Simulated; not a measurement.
**SnS2: stress in a strained cell**

Aim: deform SnS2 (zz strain of +3 %) and compute stress, forces and field gradients with LAPW, PAW and all-electron datasets made for the crystal.

Method: DFT PBE, scalar-relativistic.

## 1. The structure to begin with

The structure is trigonal, space group P-3m1 (No. 164). Conventional cell: a = 3.598 Å, b = 3.598 Å, c = 5.494 Å, α = 90.00°, β = 90.00°, γ = 120.00°. Sn (site symmetry -3m) has 6 S at 2.53 Å as nearest neighbours. S (site symmetry 3m) is surrounded by 3 Sn at 2.53 Å.

As a file:

```cif
data_structure
_symmetry_space_group_name_H-M 'P-3m1'
_symmetry_Int_Tables_number 164
_cell_length_a 3.5983
_cell_length_b 3.5983
_cell_length_c 5.4940
_cell_angle_alpha 90.000
_cell_angle_beta 90.000
_cell_angle_gamma 120.000
_cell_volume 61.60
loop_
_atom_site_label
_atom_site_type_symbol
_atom_site_symmetry_multiplicity
_atom_site_Wyckoff_symbol
_atom_site_fract_x
_atom_site_fract_y
_atom_site_fract_z
_atom_site_occupancy
Sn1 Sn 1 a 0.00000 0.00000 0.00000 1
S1 S 2 d 0.66667 0.33333 0.26390 1
```

The file gives the conventional cell by its symmetry; the runs use the cell typed in the input.

Atoms are numbered in the order of the input: Sn1, S2, S3.

## 2. The deformed structure

Space group P-3m1 before, P-3m1 after.

## 3. Full-potential LAPW

The input, input.yaml:

```yaml
crystal:
  lattice:
    - [3.5983003419, 0.0, 0.0]
    - [-1.7991501709, 3.1162195065, 0.0]
    - [0.0, 0.0, 5.65882]
  atoms:
    - { symbol: Sn, position: [0.0, 0.0, 0.0] }
    - { symbol: S, position: [0.6666666667, 0.3333333333, 0.2639] }
    - { symbol: S, position: [0.3333333333, 0.6666666667, 0.7361] }
kpoints:
  mp_grid: { grid: [10, 10, 6] }
  band_path:
    path:
      - [0.0, 0.0, 0.0]
      - [0.5, 0.0, 0.0]
      - [0.3333333333, 0.3333333333, 0.0]
      - [0.0, 0.0, 0.0]
      - [0.0, 0.0, 0.5]
      - [0.5, 0.0, 0.5]
      - [0.3333333333, 0.3333333333, 0.5]
      - [0.0, 0.0, 0.5]
      - [0.5, 0.0, 0.5]
    npoints: 5
scf:
  occupations: { method: fermi_dirac, width: 0.01 }
hamiltonian:
  xc: pbe
  pseudopotentials: { kind: all_electron, lapw: { basis_error: 0.001 } }
output:
  forces: true
  stress: true
  eigenvalues: true
```

Command:

```sh
dft run input.yaml --threads 1 --pin off --max-ram 4096MiB --backend cpu --events-out ev --progress --plain --runs-dir out
```

The log of the run, cut to the lines that bear on the results:

```text
LAPW: plane waves up to 7.900 Å⁻¹, error target 1.0e-3 eV per atom; small_component_spin mean_spin; S in spheres of 1.115 Å, 14 of its electrons in bands, Dirac shells []; Sn in spheres of 1.444 Å, 22 of its electrons in bands, Dirac shells []
[...]
Pseudopotentials: kind: all_electron
Pseudopotential: Sn, LAPW, valence charge 22, Koelling and Harmon's equation, gaussian nucleus
Pseudopotential: S, LAPW, valence charge 14, Koelling and Harmon's equation, gaussian nucleus
Functional definition: PBE
[...]
Crystal: 3 atoms, lattice volume = 63.453 Å³
Basis set: ecut = 237.80854435369437 eV, 537 PW (Γ), exchange–correlation at level 2
Bands: 30, of which v1, the nominal top of the filled ones, is band 25 counted from 1 (24 counted from 0)
Symmetry: 12 space group operations
Space group: P-3m1 (ITA 164), of the structure as read, at distance tolerance 4.0e-5 Å
k-points: 72 of 600
[...]
SCF iter   1: F=—  HF=-189816.250401 eV  |F-HF|=—  |Δ(HF+E_count)|=         —  Δρ=3.75e-2  dr2=1.38e0  ethr=2.77e-3  ⟨swp⟩=2.0  Hψ=14821  notcnv=0
[...]
the basis was enlarged: its passes take 169.9 KiB over the memory plan, 1 of 1 planned eigensolver slots
[...]
SCF iter   8: F=-189815.755957 eV  HF=-189815.755957 eV  |F-HF|=1.27e-7  |Δ(HF+E_count)|=   3.66e-6  Δρ=1.01e-5  dr2=9.48e-8  ethr=3.03e-9  ⟨swp⟩=3.0  Hψ=6408  notcnv=0
[...]
NSCF: frozen V_eff on 41 k-points
SCF converged after 8 iterations
Free energy (F): -189815.755957 eV
[...]
E sigma→0 (E₀):  -189815.755957 eV
Fermi energy:    10.050616 eV
[...]
--- Forces (eV/Å), atoms counted from 1 ---
  atom   1  Sn    -0.00000000     0.00000000     0.00000000
  atom   2  S     -0.00000000    -0.00000000     0.00017007
  atom   3  S      0.00000000     0.00000000    -0.00017007
[...]
--- Stress (GPa, compression-positive) ---
        6.734135       0.000000      -0.000000
       -0.000000       6.734135       0.000000
       -0.000000       0.000000       4.702237
  P = ⅓ Tr σ = 6.0568 GPa (60.568 kbar)
--- Band table (eV; the first three rows and the last of 72) ---
[...]
```

It took 32 s on 1 thread of Arm Neoverse V1, shared host; peak memory 0.47 GiB.

This run gives: pressure 6.06 GPa; gap 1.19 eV.

## 4. PAW on the default files

The input, input.yaml:

```yaml
crystal:
  lattice:
    - [3.5983003419, 0.0, 0.0]
    - [-1.7991501709, 3.1162195065, 0.0]
    - [0.0, 0.0, 5.65882]
  atoms:
    - { symbol: Sn, position: [0.0, 0.0, 0.0] }
    - { symbol: S, position: [0.6666666667, 0.3333333333, 0.2639] }
    - { symbol: S, position: [0.3333333333, 0.6666666667, 0.7361] }
kpoints:
  mp_grid: { grid: [10, 10, 6] }
scf:
  occupations: { method: fermi_dirac, width: 0.01 }
hamiltonian:
  xc: pbe
  pseudopotentials: { kind: paw }
output:
  forces: true
  stress: true
  eigenvalues: true
  efg: { contact_densities: true }
```

Command:

```sh
dft run input.yaml --threads 1 --pin off --max-ram 4096MiB --backend cpu --events-out ev --progress --plain --runs-dir out
```

The log of the run:

```text
Sn: output.efg is read without spin–orbit coupling, which moves field gradients at and beside such atoms by some per cent and up to a factor of two; PAW files take it under magnetization.noncollinear and magnetization.spin_orbit
Engine: dft
Pseudopotentials: kind: paw
Pseudopotential: Sn, paw, valence charge 14, recommended cutoff 420 eV (normal)
Pseudopotential: S, paw, valence charge 6, recommended cutoff 420 eV (normal)
[... 1 set-up line as earlier in the session ...]
  parameter kappa = 0.804
  parameter beta = 0.06672455060314922
  exchange = pbe_x(kappa = kappa, mu = beta*pi^2/3)
  correlation = pbe_c(beta = beta)
Crystal: 3 atoms, lattice volume = 63.453 Å³
Basis set: ecut = 420 eV, 1231 PW (Γ), exchange–correlation on 50×50×80 points (8 copies of the dense FFT grid, shifted against one another)
Bands: 17, of which v1, the nominal top of the filled ones, is band 13 counted from 1 (12 counted from 0)
[... 2 set-up lines as earlier in the session ...]
k-points: 72 of 600
Non-local potential: Sn, projectors of the file, l = 0: 2, l = 1: 2, l = 2: 2, l = 3: 2
Non-local potential: S, projectors of the file, l = 0: 2, l = 1: 2, l = 2: 2
PAW form: soft (Blöchl's): semilocal exchange-correlation on the pseudo side does not see the compensation charge
PAW one-centre angular grid: Sn, 590 points (default); XC on 64 Gauss nodes
PAW one-centre angular grid: S, 110 points (default); XC on 64 Gauss nodes
Initial density: superposition of atomic densities (neutral atoms: chi_scale 0, normalization atom), corrected by the library's trained network
Initial wavefunctions: pseudopotential atomic-orbital guess
Functional: x = pbe(κ = 0.804, μ = 0.2195149727645171), c = pbe(β = 0.06672455060314922)
SCF iter   1: F=—  HF=-7829.306659 eV  |F-HF|=—  |Δ(HF+E_count)|=         —  Δρ=1.14e-3  dr2=7.50e-4  ethr=1.77e-3  ⟨swp⟩=6.6  Hψ=7363  notcnv=0
preconditioner: auto → Resta (q_TF=auto, 2.351 Å⁻¹)  ε∞=3.2  [insulator: Δε(μ)=1.200 eV  Ē_g=16.180 eV  σ=0.010 eV  W_gap=1.00  n_scr=22 (ndim 8)  ℏωp=23.8 eV  f_vac=0.011  D(μ)=0.00/eV (n_scr^D=0)  ε∞_Penn≈3.2]
SCF iter   2: F=—  HF=-7829.305859 eV  |F-HF|=—  |Δ(HF+E_count)|=   8.00e-4  Δρ=6.44e-4  dr2=2.71e-4  ethr=2.89e-6  ⟨swp⟩=2.0  Hψ=3018  notcnv=0
SCF iter   3: F=—  HF=-7829.306049 eV  |F-HF|=—  |Δ(HF+E_count)|=   1.90e-4  Δρ=3.69e-4  dr2=5.95e-5  ethr=1.04e-6  ⟨swp⟩=2.0  Hψ=2450  notcnv=0
SCF iter   4: F=—  HF=-7829.305959 eV  |F-HF|=—  |Δ(HF+E_count)|=   9.02e-5  Δρ=1.50e-4  dr2=1.06e-5  ethr=2.29e-7  ⟨swp⟩=2.0  Hψ=1659  notcnv=0
SCF iter   5: F=—  HF=-7829.305959 eV  |F-HF|=—  |Δ(HF+E_count)|=   2.05e-7  Δρ=6.08e-5  dr2=3.55e-6  ethr=4.07e-8  ⟨swp⟩=2.0  Hψ=2160  notcnv=0
SCF iter   6: F=—  HF=-7829.305958 eV  |F-HF|=—  |Δ(HF+E_count)|=   1.08e-6  Δρ=2.32e-5  dr2=3.92e-7  ethr=1.36e-8  ⟨swp⟩=2.6  Hψ=1909  notcnv=0
SCF iter   7: F=-7829.305958 eV  HF=-7829.305958 eV  |F-HF|=1.37e-8  |Δ(HF+E_count)|=   9.62e-8  Δρ=5.22e-6  dr2=1.94e-8  ethr=3.85e-10  ⟨swp⟩=5.4  Hψ=4995  notcnv=0
SCF 1 converged in 7 iterations: F = -7829.305958 eV  dr2 = 1.94e-8
SCF converged after 7 iterations
Free energy (F): -7829.305958 eV
Harris-Foulkes:  -7829.305958 eV  (|F-HF|=1.37e-8)
Internal energy: -7829.305958 eV  (E = F + TS)
E sigma→0 (E₀):  -7829.305958 eV
Fermi energy:    8.249308 eV
--- Per-component energies (eV) ---
  E_band       = -95.932887
  E_kinetic    = 402.567456
  E_local      = -1439.927810  (includes V_loc(G=0)·N_el)
  E_nonlocal   = 27.260070
  E_hartree    = 779.640010
  E_xc         = -575.621996
  E_vxc        = -270.010305  (∫ρ·V_xc dr)
  E_paw        = -5343.384206  (= ΣΔE_a)
  E_vpaw       = -375.103515  (= ΣTr[D̂ρ^β])
  E_aug_tail   = 0.000003  (compensation charges beyond the density's cutoff)
  E_ewald      = -1679.839484
  E_smearing   = -0.000000  (= −TS)
  E_closure    = 0.000000  (closes the sum)
  Σ components = -7829.305958   (vs F -7829.305958, Δ=0.00e0)
--- Forces (eV/Å), atoms counted from 1 ---
  atom   1  Sn     0.00000000    -0.00000000     0.00000000
  atom   2  S      0.00000000    -0.00000000     0.00233953
  atom   3  S     -0.00000000     0.00000000    -0.00233953
  max |Σ_I F_I| component: 2.78e-17 eV/Å
--- Stress (GPa, compression-positive) ---
        6.746114       0.000000       0.000000
       -0.000000       6.746114       0.000000
        0.000000       0.000000       4.713489
  P = ⅓ Tr σ = 6.0686 GPa (60.686 kbar)
--- PAW observables at the nuclei: V_zz in 10²¹ V/m², potentials from the cell's mean, atoms counted from 1 ---
  atom   1  Sn V_zz =    +0.447529   η = 0.0000   by run symmetry: allowed
            electrostatic potential = -8170.764538 V   contact ρ = 1236308.432376 e/Å³
  atom   2  S  V_zz =    -3.079703   η = 0.0000   by run symmetry: allowed
            electrostatic potential = -1635.255445 V   contact ρ = 19772.035418 e/Å³
  atom   3  S  V_zz =    -3.079703   η = 0.0000   by run symmetry: allowed
            electrostatic potential = -1635.255445 V   contact ρ = 19772.035418 e/Å³
--- Band table (eV; the first three rows and the last of 72) ---
  k-point 0: bands = ["-13.4978", "-13.4978", "-13.4459", "-13.4164", "-13.4164", "-6.5797", "-4.3463", "1.4072", "6.9132", "6.9132", "7.1031", "7.1031", "7.6259", "9.5547", "11.2354", "13.0865", "13.0865"]
  k-point 1: bands = ["-13.4978", "-13.4978", "-13.4458", "-13.4164", "-13.4164", "-6.5202", "-4.4918", "1.7074", "6.8517", "6.8517", "6.9540", "7.1850", "7.1850", "10.0446", "11.2719", "12.9796", "12.9796"]
  k-point 2: bands = ["-13.4978", "-13.4978", "-13.4456", "-13.4164", "-13.4164", "-6.3777", "-4.7917", "2.4336", "5.8189", "6.7809", "6.7809", "7.2974", "7.2974", "10.6903", "11.3378", "12.7808", "12.7808"]
  k-point 71: bands = ["-13.5343", "-13.5038", "-13.4305", "-13.4141", "-13.3851", "-4.0618", "-3.8310", "0.4068", "3.0146", "3.2499", "3.8716", "7.1563", "7.2190", "10.5965", "12.5504", "12.7195", "14.3894"]
```

It took 5.9 s on 1 thread of Arm Neoverse V1, shared host; peak memory 0.4 GiB.

This run gives: pressure 6.07 GPa; gap on the k mesh 1.20 eV; Vzz Sn1 0.45 (η = 0.00), S2 -3.08 (η = 0.00) (10²¹ V/m²).

## 5. All-electron PAW on datasets made for the crystal

Changes to input.yaml since step 4:

```diff
@@ -15,3 +15,3 @@
   xc: pbe
-  pseudopotentials: { kind: paw }
+  pseudopotentials: { kind: all_electron, datasets: crystal }
 output:
```

Command:

```sh
dft run input.yaml --threads 1 --pin off --max-ram 4096MiB --backend cpu --events-out ev --progress --plain --runs-dir out
```

The log of the run, cut to the lines that bear on the results:

```text
[...]
Sn: output.efg is read without spin–orbit coupling, which moves field gradients at and beside such atoms by some per cent and up to a factor of two; PAW files take it under magnetization.noncollinear and magnetization.spin_orbit
[...]
[... 1 set-up line as earlier in the session ...]
Pseudopotential: Sn, paw, valence charge 22, recommended cutoff 260 eV (normal), Koelling and Harmon's equation, gaussian nucleus
Pseudopotential: S, paw, valence charge 6, recommended cutoff 260 eV (normal), Koelling and Harmon's equation, gaussian nucleus
[... 1 set-up line as earlier in the session ...]
[...]
Crystal: 3 atoms, lattice volume = 63.453 Å³
Basis set: ecut = 260 eV, 603 PW (Γ), exchange–correlation on 40×40×60 points (8 copies of the dense FFT grid, shifted against one another)
Bands: 17, of which v1, the nominal top of the filled ones, is band 13 counted from 1 (12 counted from 0)
[... 1 set-up line as earlier in the session ...]
[...]
        6.731484      -0.000000       0.000000
       -0.000000       6.731484       0.000000
        0.000000       0.000000       4.699492
  P = ⅓ Tr σ = 6.0542 GPa (60.542 kbar)
  It holds what live shells' own plane waves past their cutoff add
--- PAW observables at the nuclei: V_zz in 10²¹ V/m², potentials from the cell's mean, atoms counted from 1 ---
  atom   1  Sn V_zz =    +0.440300   η = 0.0000   by run symmetry: allowed
            electrostatic potential = -8170.561384 V   contact ρ = 1236220.486072 e/Å³
  atom   2  S  V_zz =    -3.077499   η = 0.0000   by run symmetry: allowed
            electrostatic potential = -1635.121865 V   contact ρ = 19790.120995 e/Å³
  atom   3  S  V_zz =    -3.077499   η = 0.0000   by run symmetry: allowed
            electrostatic potential = -1635.121865 V   contact ρ = 19790.120995 e/Å³
--- Band table (eV; the first three rows and the last of 72) ---
  k-point 0: bands = ["-11.7098", "-11.7098", "-11.6600", "-11.6297", "-11.6297", "-4.7749", "-2.5425", "3.2066", "8.7162", "8.7162", "8.9056", "8.9056", "9.4243", "11.3621", "13.0395"]
[...]
```

It took 15 s on 1 thread of Arm Neoverse V1, shared host; peak memory 0.63 GiB.

Result: pressure 6.05 GPa; gap on the k mesh 1.20 eV; Vzz Sn1 0.44 (η = 0.00), S2 -3.08 (η = 0.00) (10²¹ V/m²).

## 6. Side by side

Stress (GPa, compression positive):

| method | xx | yy | zz | yz | xz | xy |
| --- | --- | --- | --- | --- | --- | --- |
| LAPW | 6.73 | 6.73 | 4.70 | 0.00 | 0.00 | 0.00 |
| PAW | 6.75 | 6.75 | 4.71 | 0.00 | 0.00 | 0.00 |
| crystal datasets | 6.73 | 6.73 | 4.70 | 0.00 | 0.00 | 0.00 |

| method | pressure (GPa) | gap on the k mesh (eV) | Vzz Sn1 (10²¹ V/m²) | Vzz S2 (10²¹ V/m²) | SCF cycles, all passes |
| --- | --- | --- | --- | --- | --- |
| LAPW | 6.06 | 1.20 | – | – | 8 |
| PAW | 6.07 | 1.20 | 0.45 | -3.08 | 7 |
| crystal datasets | 6.05 | 1.20 | 0.44 | -3.08 | 9 |

## 7. Results

```
                                 quantity                                           value
                                 pressure  LAPW 6.06, PAW 6.07, crystal datasets 6.05 GPa
largest shear or deviatoric stress (LAPW)                                        1.35 GPa
```

**Reading.** The largest part of the stress beyond the pressure is 1.35 GPa in size, in the zz component; the atoms are carried along and not relaxed. No run of the undeformed cell stands beside it, so the pressure holds what the given cell had before the change. PAW: stress within 0.01 GPa of LAPW. Crystal datasets: stress within 0.01 GPa of LAPW.
